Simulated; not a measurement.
# C4H13BS: single points with varied inputs, part 2 of 2

Gaussian basis; the settings change from run to run.

## 7. BLYP/def2-SVPD

This run has charge +1, multiplicity 2, density fitting with def2-universal-jkfit, finite nuclei.

File in.yaml:

```yaml
crystal:
  periodic: [false, false, false]
  atoms:
    - {symbol: C, position_ang: [0.064159, -1.734481, -0.007768]}
    - {symbol: B, position_ang: [0.997787, -0.453671, -0.268142]}
    - {symbol: C, position_ang: [2.070920, -0.126640, 0.886158]}
    - {symbol: S, position_ang: [-0.111426, 1.199789, -0.402901]}
    - {symbol: C, position_ang: [-1.307736, 0.838509, -1.681435]}
    - {symbol: C, position_ang: [-1.173298, 1.211287, 1.038716]}
    - {symbol: H, position_ang: [-0.425364, -1.731585, 0.973691]}
    - {symbol: H, position_ang: [-0.706013, -1.913719, -0.765473]}
    - {symbol: H, position_ang: [0.704554, -2.623790, -0.018931]}
    - {symbol: H, position_ang: [1.467009, -0.401373, -1.395164]}
    - {symbol: H, position_ang: [2.804606, -0.939445, 0.919083]}
    - {symbol: H, position_ang: [1.632179, -0.075675, 1.890646]}
    - {symbol: H, position_ang: [2.636723, 0.796495, 0.723737]}
    - {symbol: H, position_ang: [-0.744412, 0.700350, -2.603763]}
    - {symbol: H, position_ang: [-1.847951, -0.077826, -1.445502]}
    - {symbol: H, position_ang: [-1.996484, 1.675706, -1.792422]}
    - {symbol: H, position_ang: [-0.527801, 1.342332, 1.906626]}
    - {symbol: H, position_ang: [-1.706642, 0.264464, 1.121149]}
    - {symbol: H, position_ang: [-1.872714, 2.044773, 0.977996]}
basis:
  gaussian: {orbitals: def2-SVPD, fitting: {mean_field: def2-universal-jkfit}, nuclear_model: gaussian}
total_charge: 1
magnetization: {spin_polarized: true, initial_magnetization: 1}
hamiltonian: {xc: {name: BLYP}}
output: {forces: true}
```

On the command line:

```
$ dft run in.yaml --threads 4 --pin off --events-out ev --progress --plain --max-ram 11315MiB
```

Log, shortened:

```text
Functional definition: BLYP
  name "BLYP"
  cite "Becke, Phys. Rev. A 38, 3098 (1988) doi:10.1103/PhysRevA.38.3098"
  cite "Lee, Yang & Parr, Phys. Rev. B 37, 785 (1988) doi:10.1103/PhysRevB.37.785"
[...]
737 factors; integrals over basis functions are off by at most 2.4e-1 eV
[...]
mean field -15852.62414063 eV, -582.5731918736 hartree, gradient 1.5e-5 eV, S^2 0.751650; 8 other end points of the search recorded, 0 dependent functions left out
[...]
reference -15852.62458794 eV, -582.5732083118 hartree; 29, 28 occupied and 202, 203 virtual orbitals, 737 factors
Total energy: -15852.62458794 eV, -582.5732083118 hartree
Atom 0 at     0.064159    -1.734481    -0.007768 Å, force    -0.762546    -0.083254     1.224033 eV/Å
Atom 1 at     0.997787    -0.453671    -0.268142 Å, force     0.542334     0.051346    -0.719547 eV/Å
[...]
Atom 9 at     1.467009    -0.401373    -1.395164 Å, force     0.455126     0.541918    -0.097551 eV/Å
Atom 10 at     2.804606    -0.939445     0.919083 Å, force     0.403594    -0.196491     0.170803 eV/Å
Atom 11 at     1.632179    -0.075675     1.890646 Å, force    -0.454722    -0.220333     0.275274 eV/Å
Atom 12 at     2.636723     0.796495     0.723737 Å, force     0.185762     0.345152    -0.523335 eV/Å
Atom 13 at    -0.744412     0.700350    -2.603763 Å, force     0.186977    -0.041771    -0.463528 eV/Å
Atom 14 at    -1.847951    -0.077826    -1.445502 Å, force    -0.263290    -0.422043     0.253329 eV/Å
Atom 15 at    -1.996484     1.675706    -1.792422 Å, force    -0.344560     0.333445    -0.042257 eV/Å
Atom 16 at    -0.527801     1.342332     1.906626 Å, force     0.226848     0.084400     0.422736 eV/Å
Atom 17 at    -1.706642     0.264464     1.121149 Å, force    -0.331421    -0.363779    -0.013721 eV/Å
Atom 18 at    -1.872714     2.044773     0.977996 Å, force    -0.338931     0.375683    -0.095645 eV/Å
Dipole moment:    -0.469167     0.160922    -0.017122 e Å
```

Wall time 24 s (4 threads of Arm Neoverse V2, shared host).

Largest force 1.445 eV/Å, ⟨S²⟩ 0.752.

## 8. SPW92/cc-pVTZ

This run has charge +1, multiplicity 2, atoms shaken by 0.15 Å, the search for lower states set to light.

File in.yaml:

```yaml
crystal:
  periodic: [false, false, false]
  atoms:
    - {symbol: C, position_ang: [0.288357, -1.739052, -0.213443]}
    - {symbol: B, position_ang: [1.091599, -0.596601, -0.453095]}
    - {symbol: C, position_ang: [2.219725, -0.199690, 0.689762]}
    - {symbol: S, position_ang: [-0.101813, 1.154569, -0.465583]}
    - {symbol: C, position_ang: [-1.207431, 0.487143, -1.486866]}
    - {symbol: C, position_ang: [-0.961199, 1.124453, 1.065146]}
    - {symbol: H, position_ang: [-0.481801, -1.892365, 1.098748]}
    - {symbol: H, position_ang: [-0.954545, -1.732410, -0.707782]}
    - {symbol: H, position_ang: [0.899476, -2.553716, -0.166117]}
    - {symbol: H, position_ang: [1.551745, -0.623698, -1.515146]}
    - {symbol: H, position_ang: [2.666049, -0.952622, 0.803145]}
    - {symbol: H, position_ang: [1.577561, 0.077999, 1.871793]}
    - {symbol: H, position_ang: [2.760019, 0.803554, 0.428377]}
    - {symbol: H, position_ang: [-0.587557, 0.868205, -2.860753]}
    - {symbol: H, position_ang: [-1.988792, -0.009645, -1.431279]}
    - {symbol: H, position_ang: [-1.911362, 1.899035, -1.880009]}
    - {symbol: H, position_ang: [-0.301795, 1.473199, 1.940681]}
    - {symbol: H, position_ang: [-1.637812, 0.267218, 0.914216]}
    - {symbol: H, position_ang: [-1.807577, 2.161427, 0.934665]}
basis:
  gaussian: {orbitals: cc-pVTZ}
total_charge: 1
magnetization: {spin_polarized: true, initial_magnetization: 1}
hamiltonian: {xc: {name: SPW92}}
scf: {lower_state_search: light}
output: {forces: true}
```

The command is unchanged.

Log, shortened:

```text
Functional definition: SPW92
  name "SPW92"
  cite "Dirac, Proc. Camb. Phil. Soc. 26, 376 (1930) doi:10.1017/S0305004100016108"
  cite "Slater, Phys. Rev. 81, 385 (1951) doi:10.1103/PhysRev.81.385"
  cite "Perdew & Wang, Phys. Rev. B 45, 13244 (1992) doi:10.1103/PhysRevB.45.13244"
[...]
1916 factors; their error is unknown
[...]
mean field -15768.33810487 eV, -579.4757371903 hartree, gradient 3.9e-5 eV, S^2 0.751887; 5 other end points of the search recorded, 0 dependent functions left out
[...]
reference -15768.33815259 eV, -579.4757389442 hartree; 29, 28 occupied and 337, 338 virtual orbitals, 1916 factors
Total energy: -15768.33815259 eV, -579.4757389442 hartree
Atom 0 at     0.288357    -1.739052    -0.213443 Å, force    -8.533903    -0.168705     2.642015 eV/Å
Atom 1 at     1.091599    -0.596601    -0.453095 Å, force     0.500948     3.607835     1.353789 eV/Å
[...]
Atom 9 at     1.551745    -0.623698    -1.515146 Å, force     1.034241     0.020378    -1.347913 eV/Å
Atom 10 at     2.666049    -0.952622     0.803145 Å, force     7.292819   -11.224772     1.688313 eV/Å
Atom 11 at     1.577561     0.077999     1.871793 Å, force     1.777138    -0.970907    -3.483548 eV/Å
Atom 12 at     2.760019     0.803554     0.428377 Å, force    -0.532943    -1.983733     0.308509 eV/Å
Atom 13 at    -0.587557     0.868205    -2.860753 Å, force    -1.832699    -1.849472     3.675727 eV/Å
Atom 14 at    -1.988792    -0.009645    -1.431279 Å, force    -7.297262    -5.439699     0.709137 eV/Å
Atom 15 at    -1.911362     1.899035    -1.880009 Å, force     1.043865    -2.994623     0.837112 eV/Å
Atom 16 at    -0.301795     1.473199     1.940681 Å, force    -0.941530    -1.260903    -0.871607 eV/Å
Atom 17 at    -1.637812     0.267218     0.914216 Å, force     0.222251    -0.272350     1.380241 eV/Å
Atom 18 at    -1.807577     2.161427     0.934665 Å, force     2.270929    -2.818099     0.387311 eV/Å
Dipole moment:    -0.494143     0.124833    -0.036177 e Å
```

It took 15 s on 4 threads of Arm Neoverse V2, shared host; peak memory 0.97 GiB.

Largest force 16.655 eV/Å, ⟨S²⟩ 0.752.

## 9. RPA/6-31G

Options: unrestricted orbitals.

File in.yaml:

```yaml
crystal:
  periodic: [false, false, false]
  atoms:
    - {symbol: C, position_ang: [0.064159, -1.734481, -0.007768]}
    - {symbol: B, position_ang: [0.997787, -0.453671, -0.268142]}
    - {symbol: C, position_ang: [2.070920, -0.126640, 0.886158]}
    - {symbol: S, position_ang: [-0.111426, 1.199789, -0.402901]}
    - {symbol: C, position_ang: [-1.307736, 0.838509, -1.681435]}
    - {symbol: C, position_ang: [-1.173298, 1.211287, 1.038716]}
    - {symbol: H, position_ang: [-0.425364, -1.731585, 0.973691]}
    - {symbol: H, position_ang: [-0.706013, -1.913719, -0.765473]}
    - {symbol: H, position_ang: [0.704554, -2.623790, -0.018931]}
    - {symbol: H, position_ang: [1.467009, -0.401373, -1.395164]}
    - {symbol: H, position_ang: [2.804606, -0.939445, 0.919083]}
    - {symbol: H, position_ang: [1.632179, -0.075675, 1.890646]}
    - {symbol: H, position_ang: [2.636723, 0.796495, 0.723737]}
    - {symbol: H, position_ang: [-0.744412, 0.700350, -2.603763]}
    - {symbol: H, position_ang: [-1.847951, -0.077826, -1.445502]}
    - {symbol: H, position_ang: [-1.996484, 1.675706, -1.792422]}
    - {symbol: H, position_ang: [-0.527801, 1.342332, 1.906626]}
    - {symbol: H, position_ang: [-1.706642, 0.264464, 1.121149]}
    - {symbol: H, position_ang: [-1.872714, 2.044773, 0.977996]}
basis:
  gaussian: {orbitals: 6-31G}
magnetization: {spin_polarized: true, initial_magnetization: 0}
hamiltonian: {xc: {name: PBE}}
correlation: {method: rpa}
```

The command is unchanged.

Log, shortened:

```text
Functional definition: PBE
  name "PBE"
  cite "Perdew, Burke & Ernzerhof, Phys. Rev. Lett. 77, 3865 (1996) doi:10.1103/PhysRevLett.77.3865"
  parent pbe
[...]
1190 factors; integrals over basis functions are off by at most 1.8e-4 eV
[...]
mean field -15857.20644640 eV, -582.7415885046 hartree, gradient 9.4e-6 eV, S^2 0.000000; 0 other end points of the search recorded, 0 dependent functions left out
10 core orbitals not correlated: weight in the atoms' cores, before any rotation towards them, 1.000 or more for the frozen orbitals, at most 0.000 for the correlated occupied ones
reference -15811.90658193 eV, -581.0768491908 hartree; 19, 19 occupied and 55, 55 virtual orbitals, 1190 factors
Total energy: -15835.45030354 eV, -581.9420650013 hartree
```

Run time: 2.5 s. Hardware: 4 threads of Arm Neoverse V2, shared host.

⟨S²⟩ 0.000.

## 10. wB97X-V/def2-TZVPD

This run has a point charge of 1.00 e beside it.

Changes to in.yaml since step 9:

```diff
@@ -23,5 +23,3 @@
 basis:
-  gaussian: {orbitals: 6-31G}
-magnetization: {spin_polarized: true, initial_magnetization: 0}
-hamiltonian: {xc: {name: PBE}}
-correlation: {method: rpa}
+  gaussian: {orbitals: def2-TZVPD, point_charges: [{charge: 1.00, position_ang: [7.590, 0.149, -0.050]}]}
+hamiltonian: {xc: {name: wB97X-V}}
```

The command is unchanged.

Log, shortened:

```text
Functional definition: wB97X-V
  name "wB97X-V"
  cite "Mardirossian & Head-Gordon, Phys. Chem. Chem. Phys. 16, 9904 (2014) doi:10.1039/C3CP54374A"
  cite "Becke, J. Chem. Phys. 107, 8554 (1997) doi:10.1063/1.475007"
  cite "Vydrov & Van Voorhis, J. Chem. Phys. 133, 244103 (2010) doi:10.1063/1.3521275"
[...]
      + integral(e_c_pw_opposite_spin*poly(b97_u_opposite, cos0, cos1)) + vv10(b, c)
1820 factors; their error is unknown
755 factors; integrals over basis functions are off by at most 1.4e-5 eV
[...]
mean field -15871.86215223 eV, -583.2801757599 hartree, gradient 2.1e-5 eV, S^2 0.000000; 0 other end points of the search recorded, 0 dependent functions left out
reference -15871.86214905 eV, -583.2801756429 hartree; 29, 29 occupied and 319, 319 virtual orbitals, 1820 factors
Total energy: -15871.86214905 eV, -583.2801756429 hartree
```

Run time: 19 s. Hardware: 4 threads of Arm Neoverse V2, shared host; peak memory 1.4 GiB.

## 11. All runs side by side

```tsv
level	charge	multiplicity	geometry	functions	energy (eV)	time
PBE-QIDH/6-31G	0	1	relaxed	84	-15850.470	0.95 s
BLYP/x2c-TZVPPall	0	3	relaxed	379	-15897.871	47 s
wB97M-V/aug-pcseg-2	0	1	relaxed	579	-15870.643	1.7 min
r2SCAN0/aug-cc-pVDZ	0	1	shaken, point charge	259	-15866.715	5.5 s
BHLYP/aug-cc-pVDZ	0	1	shaken	259	-15866.383	11 s
BLYP/def2-SVPD	1	2	relaxed	231	-15852.625	24 s
SPW92/cc-pVTZ	1	2	shaken	366	-15768.338	15 s
RPA/6-31G	0	1	relaxed	84	-15835.450	2.5 s
wB97X-V/def2-TZVPD	0	1	relaxed, point charge	348	-15871.862	19 s
```

## 12. Outcome

What follows sums up all 2 parts.

| quantity | value |
| --- | --- |
| runs | 9 |
| quickest | PBE-QIDH/6-31G, 0.95 s |
| slowest | wB97M-V/aug-pcseg-2, 1.7 min |
| spread of total energies, same state and geometry | 35.2 eV |

**Reading.** wB97M-V/aug-pcseg-2 took 106 times as long as PBE-QIDH/6-31G. The jobs differ in tasks and options as well as level. The totals spread over 35 eV; they can't be compared across methods or bases.
